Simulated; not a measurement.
# LuAs (Fm-3m): convergence test of the plane-wave cutoff in Python

How high a cutoff does LuAs (Fm-3m) need? Wanted for LuAs (Fm-3m): a convergence test of the plane-wave cutoff.

Computed with an electronic-structure code, driven from Python. Level of theory: DFT PBE, plane waves, PAW.

## Step 1: The structure

It takes space group Fm-3m (No. 225, cubic). Conventional cell: a = 5.676 Å, b = 5.676 Å, c = 5.676 Å, α = 90.00°, β = 90.00°, γ = 90.00°. Lu (site symmetry m-3m) has 6 As at 2.84 Å as nearest neighbours. As (site symmetry m-3m) is surrounded by 6 Lu at 2.84 Å.

No structure file is read: the coordinates are typed or built in the script.

## Step 2: The script

The input, ecut_luas.py:

```python
# -*- coding: utf-8 -*-
"""Convergence of LuAs with the plane-wave cutoff."""

import warnings

import dft as az
from pymatgen.core import Lattice, Structure
from pymatgen.io.ase import AseAtomsAdaptor
from tabulate import tabulate


def main():
    warnings.simplefilter("ignore", az.DeckWarning)

    pmg_structure = Structure(
        Lattice([(0.0, 2.8382, 2.8382), (2.8382, 0.0, 2.8382), (2.8382, 2.8382, 0.0)]),
        ["Lu", "As"],
        [
            (0.5, 0.5, 0.5),
            (0.0, 0.0, 0.0),
        ],
    )
    system = az.Crystal.from_ase(AseAtomsAdaptor.get_atoms(pmg_structure))

    base = (
        system.calculation()
        .functional(az.Functional.PBE)
        .kpoints(7, 7, 7)
        .occupations(az.OccupationsMethod.FERMI_DIRAC, width=0.1)
        .band_table()
    )

    rows = []
    for value in [250, 350, 450, 550, 650, 750]:
        summary = base.basis(value).run().report
        rows.append((value, summary["free_energy_ev"] / len(summary["lattice"]["sites"]), summary["n_iterations"], summary["gap_by_band_count_ev"], summary["n_pw"]))

    print(tabulate(rows, headers=["cutoff (eV)", "F/atom (eV)", "iterations", "gap by band count (eV)", "plane waves"], floatfmt=".4f", tablefmt="github"))

    # differences from the last row
    for row in rows[:-1]:
        shift = 1000 * (row[1] - rows[-1][1])
        print(f"{row[0]}: {shift:+.2f} meV/atom" + ("  (within 5 meV)" if abs(shift) < 5 else ""))


if __name__ == "__main__":
    main()
```

## Step 3: The calls as engine input

The engine receives this input (first run):

```yaml
crystal:
  lattice:
    - [0.0, 2.8382, 2.8382]
    - [2.8382, 0.0, 2.8382]
    - [2.8382, 2.8382, 0.0]
  atoms:
    - { symbol: Lu, position: [0.5, 0.5, 0.5] }
    - { symbol: As, position: [0.0, 0.0, 0.0] }
basis:
  ecutwfc: 250.0
kpoints:
  mp_grid:
    grid: [7, 7, 7]
hamiltonian:
  xc: pbe
scf:
  occupations:
    method: fermi_dirac
    width: 0.1
output:
  eigenvalues: true
```

## Step 4: Launch

Run with:

```
python ecut_luas.py
```

Standard output:

```text
|   cutoff (eV) |   F/atom (eV) |   iterations |   gap by band count (eV) |   plane waves |
|---------------|---------------|--------------|--------------------------|---------------|
|           250 |    -9794.9589 |            7 |                  -1.0502 |           411 |
|           350 |    -9795.7128 |            6 |                  -1.0623 |           645 |
|           450 |    -9795.7172 |            6 |                  -1.0594 |           965 |
|           550 |    -9795.7177 |            6 |                  -1.0594 |          1363 |
|           650 |    -9795.7177 |            6 |                  -1.0594 |          1759 |
|           750 |    -9795.7178 |            6 |                  -1.0594 |          2109 |
250: +758.92 meV/atom
350: +5.01 meV/atom
450: +0.53 meV/atom  (within 5 meV)
550: +0.12 meV/atom  (within 5 meV)
650: +0.05 meV/atom  (within 5 meV)
```

Run time: 5.1 s. Hardware: 1 thread, shared host.

## Step 5: Inputs of later runs

The engine's inputs for some of the other runs:

Run 4, against run 1:

```diff
@@ -10 +10 @@
-  ecutwfc: 250.0
+  ecutwfc: 550.0
```

Run 5, against run 1:

```diff
@@ -10 +10 @@
-  ecutwfc: 250.0
+  ecutwfc: 650.0
```

Run 6, against run 1:

```diff
@@ -10 +10 @@
-  ecutwfc: 250.0
+  ecutwfc: 750.0
```

Lines on the test bed's own set-up are left out of the output.

A comment line of the script is reworded here; the code is as run.

## Step 6: The engine's runs

One row for each of the 6 runs:

```tsv
run	cutoff (eV)	energy from run 6 (meV/atom)	SCF cycles	CPU time (s)
1	250	758.92	7	0.41
2	350	5.01	6	0.39
3	450	0.53	6	0.59
4	550	0.12	6	0.73
5	650	0.05	6	0.98
6	750	0.00	6	1.1
```

Energies are free energies F = E - TS of the smeared occupations. 

## Step 7: Results

| quantity | value |
| --- | --- |
| runs compared | 6 |
| last run but one, from the last | +0.05 meV/atom |
| within 5 meV/atom of the last run from | 450 |

What this shows: Runs 1, 2: each has a cutoff under the recommended one, so what rests on them isn't a property of the system. From 450 eV on it stays within 5 meV an atom of the value at 750 eV; the first row (250 eV) is off by 758.9 meV and the last but one by 0.05 meV. The energy falls steadily, as expected when plane waves are added. Caveats:
- For a metal this k-point mesh is coarse: on a finer one energies can move by several to tens of meV an atom and pressures by half a GPa or more, differences at one mesh by less.
- The structure comes from a database of computed cells and needn't be a stable or known phase.
- Shifts are counted from the last row, which is itself no proven limit.
